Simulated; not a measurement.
# Ti: two normal modes frozen in, part 3 of 4

Aim: map the energy of Ti (P6_3/mmc, No. 194; 4 atoms in the cell) over two coordinates, and find its wells, ridges and stiffness.

DFT PBEsol, scalar-relativistic, plane waves, PAW. Earlier steps stand in the parts before.

## Step 4: Reference cell: the relaxed cell repeated 2 times

input.yaml

```yaml
crystal:
  lattice:
    - [2.9001878206, 0.0, 0.0]
    - [-1.4500939103, 2.5116363284, 0.0]
    - [0.0, 0.0, 9.1816218367]
  atoms:
    - { symbol: Ti, position: [0.3333333333, 0.6666666667, 0.125] }
    - { symbol: Ti, position: [0.3333333333, 0.6666666667, 0.625] }
    - { symbol: Ti, position: [0.6666666667, 0.3333333333, 0.375] }
    - { symbol: Ti, position: [0.6666666667, 0.3333333333, 0.875] }
basis:
  ecutwfc: 520.0
kpoints:
  mp_grid: { grid: [18, 18, 6] }
hamiltonian:
  xc: pbesol
  pseudopotentials: { kind: paw, paw: { folder: soft_1 } }
scf:
  occupations: { method: gaussian, width: 0.15 }
output:
  forces: true
  stress: true
  eigenvalues: true
  write_density: true
  write_potential: true
  elf: true
  volumetric_format: npy
```

Command:

```console
$ dft run input.yaml --threads 4 --pin off --max-ram 8192MiB --backend cpu --events-out ev --progress --plain --runs-dir out
```

What it wrote, cut to the lines that bear on the results:

```text
Warning: <dir> the record states the generating functional pbe (its physics header spells it `PBE`), which answers neither for hamiltonian.xc's functional nor for the pbesol family's — results may be inconsistent (PPs are generated against a specific XC)
Warning: RAYON_NUM_THREADS=4 ignored (pool sized by the plan → 4); use --threads N
[...]
Pseudopotentials: kind: paw
Pseudopotential: Ti, paw, valence charge 12, recommended cutoff 420 eV (normal), <dir>
Functional definition: PBEsol
[...]
Crystal: 4 atoms, lattice volume = 66.881 Å³
[...]
E sigma→0 (E₀):  -9895.605304 eV
Entropy (-TS):   -0.045508 eV (-11.377 meV/atom)
Fermi energy:    13.765872 eV
[...]
--- Forces (eV/Å), atoms counted from 1 ---
  atom   1  Ti    -0.00000000     0.00000000     0.00000000
  atom   2  Ti     0.00000000     0.00000000     0.00000000
  atom   3  Ti     0.00000000    -0.00000000     0.00000000
  atom   4  Ti     0.00000000    -0.00000000     0.00000000
[...]
--- Stress (GPa, compression-positive) ---
        0.037535       0.000000       0.000000
        0.000000       0.037535       0.000000
        0.000000       0.000000      -0.004779
  P = ⅓ Tr σ = 0.0234 GPa (0.234 kbar)
--- Band table (eV; the first three rows and the last of 148) ---
[...]
```

It took 6.9 s on 4 threads of AMD EPYC 7R43 (Zen 3), shared host; peak memory 0.64 GiB.

Density in a lattice plane of the grid's cell (edges 2.90 and 9.18 Å, at 0.333 of the third edge), which holds Ti.

Ten even steps from ' ' (0.19 e/Å³) to '@' (9.72 e/Å³):
```
          ::..  
        ==@@%%::
        ==@@%%::
          ....  
                
                
                
                
                
                
          ::..  
        ==@@%%::
        ==@@%%::
          ....  
                
                
                
                
                
                
```
Columns run along the first of these edges and rows up along the second, over one cell in 8 and 20 even steps from the bottom left corner. Atoms in the plane (fractional): Ti at (0.67, 0.38), Ti at (0.67, 0.88).

ELF in the same plane.

Ten even steps from '0' (0.11) to '9' (0.71):
```
05303761
02139998
02139998
05303771
34321111
00015884
02104982
02104982
00015884
34421111
05303761
02139998
02139998
05303771
34321111
00015884
02104982
02104982
00015884
34421111
```
Columns run along the first of these edges and rows up along the second, over one cell in 8 and 20 even steps from the bottom left corner. Atoms in the plane (fractional): Ti at (0.67, 0.38), Ti at (0.67, 0.88).

Both are smooth fields of the valence electrons: close to the nuclei they are not physical.

The highest ELF values outside the cores: 0.76 between the atoms, 2.0 Å from Ti.

## Step 5: Normal modes

Changes to input.yaml since step 4:

```diff
@@ -20,8 +20,8 @@
 output:
-  forces: true
-  stress: true
   eigenvalues: true
-  write_density: true
-  write_potential: true
-  elf: true
-  volumetric_format: npy
+phonons:
+  method: fd
+  supercell: [1, 1, 1]
+  amplitude: 0.02
+  eigenvectors: true
+  dielectric: false
```

Command:

```console
$ dft run input.yaml --threads 4 --pin off --max-ram 8192MiB --backend cpu --events-out ev --progress --plain --runs-dir out
```

What it wrote, cut to the lines that bear on the results:

```text
Warning: <dir> the record states the generating functional pbe (its physics header spells it `PBE`), which answers neither for hamiltonian.xc's functional nor for the pbesol family's — results may be inconsistent (PPs are generated against a specific XC)
Warning: RAYON_NUM_THREADS=4 ignored (pool sized by the plan → 4); use --threads N
[...]
[... 3 set-up lines as earlier in the session ...]
[...]
Crystal: 4 atoms, lattice volume = 66.881 Å³
[...]
  symmetry images taken by strict's conditions (phonons.symmetry_images: auto; settled by no image being taken that strict refuses)
  ASR residual: 5.048e-5 → 0.000e0 eV/Å²; symmetrization residual: 4.441e-15 eV/Å²
  largest component of a force at the reference: 3.3e-16 eV/Å
  ASR residual per site (eV/Å²): 5.05e-5 5.05e-5 5.05e-5 5.05e-5
  Γ frequencies (cm⁻¹): 0.00 0.00 0.00 87.54 87.54 87.54 87.54 124.85 124.85 193.13 193.13 194.55
  density of states and harmonic sums: on the 24×24×7 q-mesh, interpolated from the force constants of a 1×1×1 supercell (no non-analytic term)
  largest difference from the sums on the solved wave vectors: F 6.35e-1 eV, S 8.93e-4 and C_V 2.58e-4 eV/K
[...]
```

Run time: 61 s. Hardware: 4 threads of AMD EPYC 7R43 (Zen 3), shared host; peak memory 1.6 GiB.

Wavenumbers in cm⁻¹, from the file of eigenvectors (i: imaginary; no LO–TO term): 1: 0, 2: 0, 3: 0, 4: 88, 5: 88, 6: 88, 7: 88, 8: 125, 9: 125, 10: 193, 11: 193, 12: 195. The cell doubles the primitive one, so its zone centre also holds the primitive cell's point q = (0, 0, 1/2). Three modes near zero are the rigid translations.

## Step 6: Plan of the scan

The energy is mapped over two normal modes frozen in (zone-centre modes of the cell shown, which folds in the wave vector (0, 0, 1/2) of the primitive cell).

The axes are (1) amplitude of mode 4 (88 cm⁻¹), largest displacement: 11 values from −0.211 Å; (2) amplitude of mode 5 (88 cm⁻¹), largest displacement: 11 values from −0.211 Å.

Nothing else is relaxed (the cell and all other modes fixed). Energies count from the relaxed high-symmetry cell. Points are written as (first, second).

The patterns, per unit of each coordinate (Å):

| atom | x1 | y1 | z1 | x2 | y2 | z2 |
| --- | --- | --- | --- | --- | --- | --- |
| Ti1 | 1.000 | 0.000 | 0.000 | 0.000 | 0.000 | 0.000 |
| Ti2 | -1.000 | 0.000 | 0.000 | 0.000 | 0.000 | 0.000 |
| Ti3 | 0.000 | 0.000 | 0.000 | 1.000 | 0.000 | 0.000 |
| Ti4 | 0.000 | 0.000 | 0.000 | -1.000 | 0.000 | 0.000 |

Of the runs on the grid, 8 are shown in the steps below; the others differ only in the two coordinates.

## Step 7: Grid point (−0.127 Å, −0.127 Å)

input.yaml

```yaml
crystal:
  lattice:
    - [2.9001878206, 0.0, 0.0]
    - [-1.4500939103, 2.5116363284, 0.0]
    - [0.0, 0.0, 9.1816218367]
  atoms:
    - { symbol: Ti, position: [0.2896809881, 0.6666666667, 0.125] }
    - { symbol: Ti, position: [0.3769856786, 0.6666666667, 0.625] }
    - { symbol: Ti, position: [0.6230143214, 0.3333333333, 0.375] }
    - { symbol: Ti, position: [0.7103190119, 0.3333333333, 0.875] }
basis:
  ecutwfc: 520.0
kpoints:
  mp_grid: { grid: [18, 18, 6] }
hamiltonian:
  xc: pbesol
  pseudopotentials: { kind: paw, paw: { folder: soft_1 } }
scf:
  occupations: { method: gaussian, width: 0.15 }
output:
  forces: true
  stress: true
  eigenvalues: true
  write_density: true
  write_potential: true
  elf: true
  volumetric_format: npy
```

Command:

```console
$ dft run input.yaml --threads 4 --pin off --max-ram 8192MiB --backend cpu --events-out ev --progress --plain --runs-dir out
```

What it wrote, cut to the lines that bear on the results:

```text
Warning: <dir> the record states the generating functional pbe (its physics header spells it `PBE`), which answers neither for hamiltonian.xc's functional nor for the pbesol family's — results may be inconsistent (PPs are generated against a specific XC)
Warning: RAYON_NUM_THREADS=4 ignored (pool sized by the plan → 4); use --threads N
[...]
[... 3 set-up lines as earlier in the session ...]
[...]
Crystal: 4 atoms, lattice volume = 66.881 Å³
[...]
E sigma→0 (E₀):  -9895.559697 eV
Entropy (-TS):   -0.047503 eV (-11.876 meV/atom)
Fermi energy:    13.733795 eV
[...]
--- Forces (eV/Å), atoms counted from 1 ---
  atom   1  Ti     0.17945842     0.01167200     0.04855814
  atom   2  Ti    -0.17945842     0.01167200     0.04855814
  atom   3  Ti     0.17945842    -0.01167200    -0.04855814
  atom   4  Ti    -0.17945842    -0.01167200    -0.04855814
[...]
--- Stress (GPa, compression-positive) ---
       -0.040430       0.000000       0.000000
        0.000000      -0.456530       0.218169
        0.000000       0.218168       0.086074
  P = ⅓ Tr σ = -0.1370 GPa (-1.370 kbar)
--- Band table (eV; the first three rows and the last of 524) ---
[...]
```

Run time: 28 s. Hardware: 4 threads of AMD EPYC 7R43 (Zen 3), shared host; peak memory 1.2 GiB.

Axes a, b and c in the maps are those of this run's conventional cell (a, b, c = 5.023, 2.900, 9.182 Å).

Density in a lattice plane of the grid's cell (edges 5.02 and 9.18 Å, at 0.044 of the third edge), which holds Ti.

Ten even steps from '0' (0.16 e/Å³) to '9' (9.47 e/Å³):
```
00000000011000
00000000376200
00000000386200
00000000011000
00000000000000
00001100000000
00026830000000
00026730000000
00001100000000
00000000000000
00000000021000
00000000498200
00000000498200
00000000011000
00000000000000
00001100000000
00028940000000
00028940000000
00001200000000
00000000000000
```
Columns run along the first of these edges and rows up along the second, over one cell in 14 and 20 even steps from the bottom left corner. Atoms in the plane (fractional): Ti at (0.33, 0.12), Ti at (0.67, 0.38).

ELF in the same plane.

Ten even steps from ' ' (0.12) to '@' (0.75):
```
**==--==**##==  ::++++..  ++
::..  ::++##::..%%@@@@##  ..
::    ::++##::..%%@@@@##  ..
**==----**##==  ::**++..  ++
@@%%==::..............::==%%
**++  ..++**::  ==##**----==
::..  ##@@@@%%..::##++::    
::..  ##@@@@%%..::##++::  ..
**++  ..++++::  ==##**==--==
@@%%++::................==%%
##**==++##%%==  --##**..  ++
--::..==##%%::::@@@@@@%%  ..
--::..==%%%%::::@@@@@@%%  ..
##**++++##%%==  --##**..  ++
@@%%++::..............::++%%
##++  ..**##--  ==%%##++++**
--..  %%@@@@@@::::%%%%==..::
--..  %%@@@@@@::::%%##==..::
##++  ..**##--  ==%%##++==**
@@%%==................::++%%
```
Columns run along the first of these edges and rows up along the second, over one cell in 14 and 20 even steps from the bottom left corner. Atoms in the plane (fractional): Ti at (0.33, 0.12), Ti at (0.67, 0.38).

Both are smooth fields of the valence electrons: close to the nuclei they are not physical.

Outside the cores ELF peaks at 0.75 between the atoms, 1.9 Å from Ti.

Energy on the map's scale: 45 meV.

## Step 8: The same system, input altered

Changes to input.yaml since step 7:

```diff
@@ -2,5 +2,5 @@
   lattice:
-    - [2.9001878206, 0.0, 0.0]
-    - [-1.4500939103, 2.5116363284, 0.0]
-    - [0.0, 0.0, 9.1816218367]
+    - [5.48056062, 0.0, 0.0]
+    - [-2.74028031, 4.74630472, 0.0]
+    - [0.0, 0.0, 17.35075043]
   atoms:
@@ -19,9 +19,6 @@
   occupations: { method: gaussian, width: 0.15 }
+  max_iter: 50
 output:
   forces: true
+  eigenvalues: true
   stress: true
-  eigenvalues: true
-  write_density: true
-  write_potential: true
-  elf: true
-  volumetric_format: npy
```

Command:

```console
$ dft run input.yaml --threads 4 --pin off --max-ram 8192MiB --backend cpu --events-out ev --progress --plain --runs-dir out
```

What it wrote:

```text
Warning: <dir> the record states the generating functional pbe (its physics header spells it `PBE`), which answers neither for hamiltonian.xc's functional nor for the pbesol family's — results may be inconsistent (PPs are generated against a specific XC)
Warning: RAYON_NUM_THREADS=4 ignored (pool sized by the plan → 4); use --threads N
band count auto-derived: 41, from the close of a first SCF at 29 (N_el = 48.0; filled up to band 24; 29 by the electrons, moments and atoms)
[... 6 set-up lines as earlier in the session ...]
Crystal: 4 atoms, lattice volume = 451.335 Å³
Basis set: ecut = 520 eV, 12191 PW (Γ), exchange–correlation on 90×90×270 points (8 copies of the dense FFT grid, shifted against one another)
Bands: 29, of which v1, the nominal top of the filled ones, is band 24 counted from 1 (23 counted from 0)
Symmetry: 4 space group operations
Space group: C2/c (ITA 15), of the structure as read, at distance tolerance 7.7e-5 Å
k-points: 524 of 1944
[... 7 set-up lines as earlier in the session ...]
SCF iter   1: F=—  HF=-9870.281530 eV  |F-HF|=—  |Δ(HF+E_count)|=         —  Δρ=1.67e-2  dr2=1.73e0  ethr=3.10e-3  ⟨swp⟩=2.8  Hψ=44692  notcnv=0
preconditioner: auto → LDOS  [metal: Δε(μ)=0.000 eV  Ē_g=0.337 eV  σ=0.150 eV  W_gap=0.00  n_scr=52 (ndim 8)  ℏωp=7.0 eV  f_vac=0.115  D(μ)=66.67/eV (n_scr^D=1066)  β→1.0]
SCF iter   2: F=—  HF=-9870.350437 eV  |F-HF|=—  |Δ(HF+E_count)|=   6.89e-2  Δρ=1.38e-2  dr2=6.26e-1  ethr=3.10e-3  ⟨swp⟩=4.5  Hψ=41095  notcnv=0
SCF iter   3: F=—  HF=-9870.465414 eV  |F-HF|=—  |Δ(HF+E_count)|=   1.15e-1  Δρ=2.33e-2  dr2=1.25e0  ethr=1.30e-3  ⟨swp⟩=3.5  Hψ=45629  notcnv=0
SCF iter   4: F=—  HF=-9870.287163 eV  |F-HF|=—  |Δ(HF+E_count)|=   1.78e-1  Δρ=8.02e-3  dr2=1.63e-1  ethr=1.30e-3  ⟨swp⟩=2.2  Hψ=28011  notcnv=1
SCF iter   5: F=—  HF=-9870.301061 eV  |F-HF|=—  |Δ(HF+E_count)|=   1.39e-2  Δρ=7.11e-3  dr2=1.19e-1  ethr=3.40e-4  ⟨swp⟩=2.3  Hψ=26778  notcnv=4
SCF iter   6: F=—  HF=-9870.290921 eV  |F-HF|=—  |Δ(HF+E_count)|=   1.01e-2  Δρ=4.23e-3  dr2=4.27e-2  ethr=2.48e-4  ⟨swp⟩=2.0  Hψ=17686  notcnv=0
SCF iter   7: F=—  HF=-9870.293228 eV  |F-HF|=—  |Δ(HF+E_count)|=   2.31e-3  Δρ=2.17e-3  dr2=1.09e-2  ethr=8.89e-5  ⟨swp⟩=3.1  Hψ=23586  notcnv=0
SCF iter   8: F=—  HF=-9870.295035 eV  |F-HF|=—  |Δ(HF+E_count)|=   1.81e-3  Δρ=2.60e-3  dr2=1.58e-2  ethr=2.27e-5  ⟨swp⟩=3.2  Hψ=24125  notcnv=0
SCF iter   9: F=—  HF=-9870.293285 eV  |F-HF|=—  |Δ(HF+E_count)|=   1.75e-3  Δρ=7.00e-4  dr2=1.39e-3  ethr=2.27e-5  ⟨swp⟩=2.0  Hψ=19071  notcnv=0
SCF iter  10: F=—  HF=-9870.294051 eV  |F-HF|=—  |Δ(HF+E_count)|=   7.66e-4  Δρ=1.11e-3  dr2=2.82e-3  ethr=2.90e-6  ⟨swp⟩=7.0  Hψ=39218  notcnv=1
SCF iter  11: F=—  HF=-9870.293948 eV  |F-HF|=—  |Δ(HF+E_count)|=   1.04e-4  Δρ=9.59e-4  dr2=2.11e-3  ethr=2.90e-6  ⟨swp⟩=1.2  Hψ=16177  notcnv=0
SCF iter  12: F=—  HF=-9870.293745 eV  |F-HF|=—  |Δ(HF+E_count)|=   2.03e-4  Δρ=3.42e-4  dr2=2.71e-4  ethr=2.90e-6  ⟨swp⟩=2.3  Hψ=18786  notcnv=0
SCF iter  13: F=—  HF=-9870.293792 eV  |F-HF|=—  |Δ(HF+E_count)|=   4.67e-5  Δρ=2.71e-4  dr2=1.72e-4  ethr=5.65e-7  ⟨swp⟩=5.1  Hψ=26016  notcnv=0
```

It took 2.3 min on 4 threads of AMD EPYC 7R43 (Zen 3), shared host.

## Step 9: Diagnosis

The run was stopped at its time limit. It gives no final result.

Lengths in bohr were typed where ångström are read, so every distance is 1.89 times too long and the bonds are broken. The shortest distance in the input is 5.14 Å, between atoms 1 (Ti) and 4 (Ti).

What to do: convert the lengths to the unit that the input reads.

## Step 10: Point (−0.127 Å, −0.084 Å)

Changes to input.yaml since step 7:

```diff
@@ -8,4 +8,4 @@
     - { symbol: Ti, position: [0.3769856786, 0.6666666667, 0.625] }
-    - { symbol: Ti, position: [0.6230143214, 0.3333333333, 0.375] }
-    - { symbol: Ti, position: [0.7103190119, 0.3333333333, 0.875] }
+    - { symbol: Ti, position: [0.6375651032, 0.3333333333, 0.375] }
+    - { symbol: Ti, position: [0.6957682302, 0.3333333333, 0.875] }
 basis:
```

Command:

```console
$ dft run input.yaml --threads 4 --pin off --max-ram 8192MiB --backend cpu --events-out ev --progress --plain --runs-dir out
```

What it wrote, cut to the lines that bear on the results:

```text
[...]
SCF converged after 7 iterations
Free energy (F): -9895.596004 eV
[...]
E sigma→0 (E₀):  -9895.572695 eV
Entropy (-TS):   -0.046618 eV (-11.654 meV/atom)
Fermi energy:    13.742530 eV
[...]
--- Forces (eV/Å), atoms counted from 1 ---
  atom   1  Ti     0.17909606     0.00826850     0.03195881
  atom   2  Ti    -0.17909606     0.00826850     0.03195881
  atom   3  Ti     0.11824610    -0.00826862    -0.03195890
  atom   4  Ti    -0.11824610    -0.00826862    -0.03195890
[...]
--- Stress (GPa, compression-positive) ---
       -0.012805       0.000000       0.000000
        0.000000      -0.333419       0.142355
        0.000000       0.142355       0.043267
  P = ⅓ Tr σ = -0.1010 GPa (-1.010 kbar)
--- Band table (eV; the first three rows and the last of 524) ---
[...]
```

Wall time 42 s (4 threads of AMD EPYC 7R43 (Zen 3), shared host); peak memory 1.2 GiB.

The maps below are laid out on this run's own conventional cell (a, b, c = 5.023, 2.900, 9.182 Å).

Density in a lattice plane of the grid's cell (edges 5.02 and 9.18 Å, at 0.029 of the third edge), which holds Ti.

Ten even steps from '0' (0.16 e/Å³) to '9' (9.46 e/Å³):
```
00000000011000
00000000497200
00000000497200
00000000011000
00000000000000
00001100000000
00027830000000
00027830000000
00001100000000
00000000000000
00000000021000
00000000498200
00000000498200
00000000011000
00000000000000
00001100000000
00028940000000
00028940000000
00001200000000
00000000000000
```
Columns run along the first of these edges and rows up along the second, over one cell in 14 and 20 even steps from the bottom left corner. Atoms in the plane (fractional): Ti at (0.33, 0.12), Ti at (0.67, 0.38).

ELF in the same plane.

Values, 12 rows by 6 columns:
```
0.39 0.26 0.66 0.19 0.73 0.21
0.39 0.26 0.66 0.19 0.73 0.21
0.73 0.36 0.23 0.22 0.23 0.35
0.37 0.20 0.72 0.19 0.64 0.24
0.37 0.20 0.73 0.19 0.64 0.24
0.74 0.38 0.20 0.22 0.19 0.36
0.42 0.31 0.69 0.21 0.73 0.22
0.42 0.32 0.70 0.21 0.73 0.22
0.75 0.37 0.23 0.20 0.23 0.36
0.42 0.22 0.73 0.21 0.70 0.31
0.42 0.22 0.73 0.21 0.69 0.30
0.75 0.36 0.19 0.22 0.20 0.38
```
Columns run along the first of these edges and rows up along the second, over one cell in 6 and 12 even steps from the bottom left corner. Atoms in the plane (fractional): Ti at (0.33, 0.12), Ti at (0.67, 0.38).

Both are smooth fields of the valence electrons: close to the nuclei they are not physical.

Outside the cores ELF peaks at 0.75 between the atoms, 1.9 Å from Ti.

Energy on the map's scale: 32 meV.

## Step 11: The run at (−0.042 Å, 0.000 Å)

input.yaml

```yaml
crystal:
  lattice:
    - [2.9001878206, 0.0, 0.0]
    - [-1.4500939103, 2.5116363284, 0.0]
    - [0.0, 0.0, 9.1816218367]
  atoms:
    - { symbol: Ti, position: [0.3187825516, 0.6666666667, 0.125] }
    - { symbol: Ti, position: [0.3478841151, 0.6666666667, 0.625] }
    - { symbol: Ti, position: [0.6666666667, 0.3333333333, 0.375] }
    - { symbol: Ti, position: [0.6666666667, 0.3333333333, 0.875] }
basis:
  ecutwfc: 520.0
kpoints:
  mp_grid: { grid: [18, 18, 6] }
hamiltonian:
  xc: pbesol
  pseudopotentials: { kind: paw, paw: { folder: soft_1 } }
scf:
  occupations: { method: gaussian, width: 0.15 }
output:
  forces: true
  stress: true
  eigenvalues: true
```

Command:

```console
$ dft run input.yaml --threads 4 --pin off --max-ram 8192MiB --backend cpu --events-out ev --progress --plain --runs-dir out
```

What it wrote, cut to the lines that bear on the results:

```text
[...]
SCF converged after 7 iterations
Free energy (F): -9895.625648 eV
[...]
E sigma→0 (E₀):  -9895.602907 eV
Entropy (-TS):   -0.045483 eV (-11.371 meV/atom)
Fermi energy:    13.764067 eV
[...]
--- Forces (eV/Å), atoms counted from 1 ---
  atom   1  Ti     0.05728269     0.00057536     0.00000000
  atom   2  Ti    -0.05728269     0.00057536    -0.00000000
  atom   3  Ti     0.00000000    -0.00057534    -0.00000000
  atom   4  Ti     0.00000000    -0.00057534     0.00000000
[...]
--- Stress (GPa, compression-positive) ---
        0.034693       0.000000      -0.000000
        0.000000       0.006408       0.000000
       -0.000000       0.000000      -0.005171
  P = ⅓ Tr σ = 0.0120 GPa (0.120 kbar)
--- Band table (eV; the first three rows and the last of 364) ---
[...]
```

Wall time 29 s (4 threads of AMD EPYC 7R43 (Zen 3), shared host); peak memory 0.98 GiB.

Energy on the map's scale: 2.4 meV.

## Step 12: Point (−0.127 Å, 0.000 Å)

Changes to input.yaml since step 11:

```diff
@@ -6,4 +6,4 @@
   atoms:
-    - { symbol: Ti, position: [0.3187825516, 0.6666666667, 0.125] }
-    - { symbol: Ti, position: [0.3478841151, 0.6666666667, 0.625] }
+    - { symbol: Ti, position: [0.2896809881, 0.6666666667, 0.125] }
+    - { symbol: Ti, position: [0.3769856786, 0.6666666667, 0.625] }
     - { symbol: Ti, position: [0.6666666667, 0.3333333333, 0.375] }
@@ -23 +23,5 @@
   eigenvalues: true
+  write_density: true
+  write_potential: true
+  elf: true
+  volumetric_format: npy
```

Command:

```console
$ dft run input.yaml --threads 4 --pin off --max-ram 8192MiB --backend cpu --events-out ev --progress --plain --runs-dir out
```

What it wrote, cut to the lines that bear on the results:

```text
[...]
SCF converged after 7 iterations
Free energy (F): -9895.605911 eV
[...]
E sigma→0 (E₀):  -9895.582835 eV
Entropy (-TS):   -0.046153 eV (-11.538 meV/atom)
Fermi energy:    13.749827 eV
[...]
--- Forces (eV/Å), atoms counted from 1 ---
  atom   1  Ti     0.17824035     0.00583865     0.00000000
  atom   2  Ti    -0.17824035     0.00583865    -0.00000000
  atom   3  Ti     0.00000000    -0.00583874    -0.00000000
  atom   4  Ti     0.00000000    -0.00583874     0.00000000
[...]
--- Stress (GPa, compression-positive) ---
        0.008129       0.000000      -0.000000
        0.000000      -0.231454       0.000000
       -0.000000       0.000000       0.015899
  P = ⅓ Tr σ = -0.0691 GPa (-0.691 kbar)
--- Band table (eV; the first three rows and the last of 364) ---
[...]
```

It took 26 s on 4 threads of AMD EPYC 7R43 (Zen 3), shared host; peak memory 0.98 GiB.

That is 22 meV from the zero.

(Part 3 of 4 ends here.)
